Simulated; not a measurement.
# CoIr: single point with PBE

CoIr:

```
Ir Co
1.0
     2.67464    0.00000    0.00000
    -1.33732    2.31631    0.00000
     0.00000    0.00000    4.10252
Ir Co
1 1
Direct
  0.66667 0.33333 0.50000
  0.00000 0.00000 0.00000
```

The cell comes from a database or a generator and needn't be the stable form of this composition.

```yaml
Program: an electronic-structure code
Task: single point
Functional: PBE
Potentials_or_basis: built-in PAW
Cutoff: "420 eV (not typed: the program's choice for these potentials)"
k_mesh: 11 × 11 × 7
Occupations: fermi-dirac, width 0.05 eV
Spin: collinear spin, ferromagnetic start
Starting_moments: "[2.1, 3.5] μB"
```

* Pressure: 5.7 GPa
* Band gap on the k mesh: none (metal or under the smearing width)
* Net moment: 1.84 μB per cell
* Absolute moment: 1.98 μB per cell
* Site moments: Ir +0.27; Co +1.63 μB

Stress tensor (GPa, compression positive):
```
 3.27  0.00  0.00
 0.00  3.27  0.00
 0.00  0.00 10.56
```

Levels at points of the mesh, in eV from the Fermi level:
Spin up:
| k point | band 15 | band 16 | band 17 | band 18 | band 19 | band 20 | band 21 | band 22 |
| --- | --- | --- | --- | --- | --- | --- | --- | --- |
| (0.00, 0.00, 0.00) | -2.43 | -2.33 | -2.33 | 0.01 | 0.01 | 0.15 | 7.78 | 14.96 |
Spin down:
```csv
k point,band 13,band 14,band 15,band 16,band 17,band 18,band 19,band 20
"(0.00, 0.00, 0.00)",-1.35,-1.30,-1.30,-0.84,-0.84,0.16,0.81,0.81
```

Run time: 9.9 s on 2 threads of Intel(R) Xeon(R) Processor @ 2.70GHz (shared host), peak memory 0.41 GiB.

Spin-orbit coupling is left out, which matters for the levels of Ir.
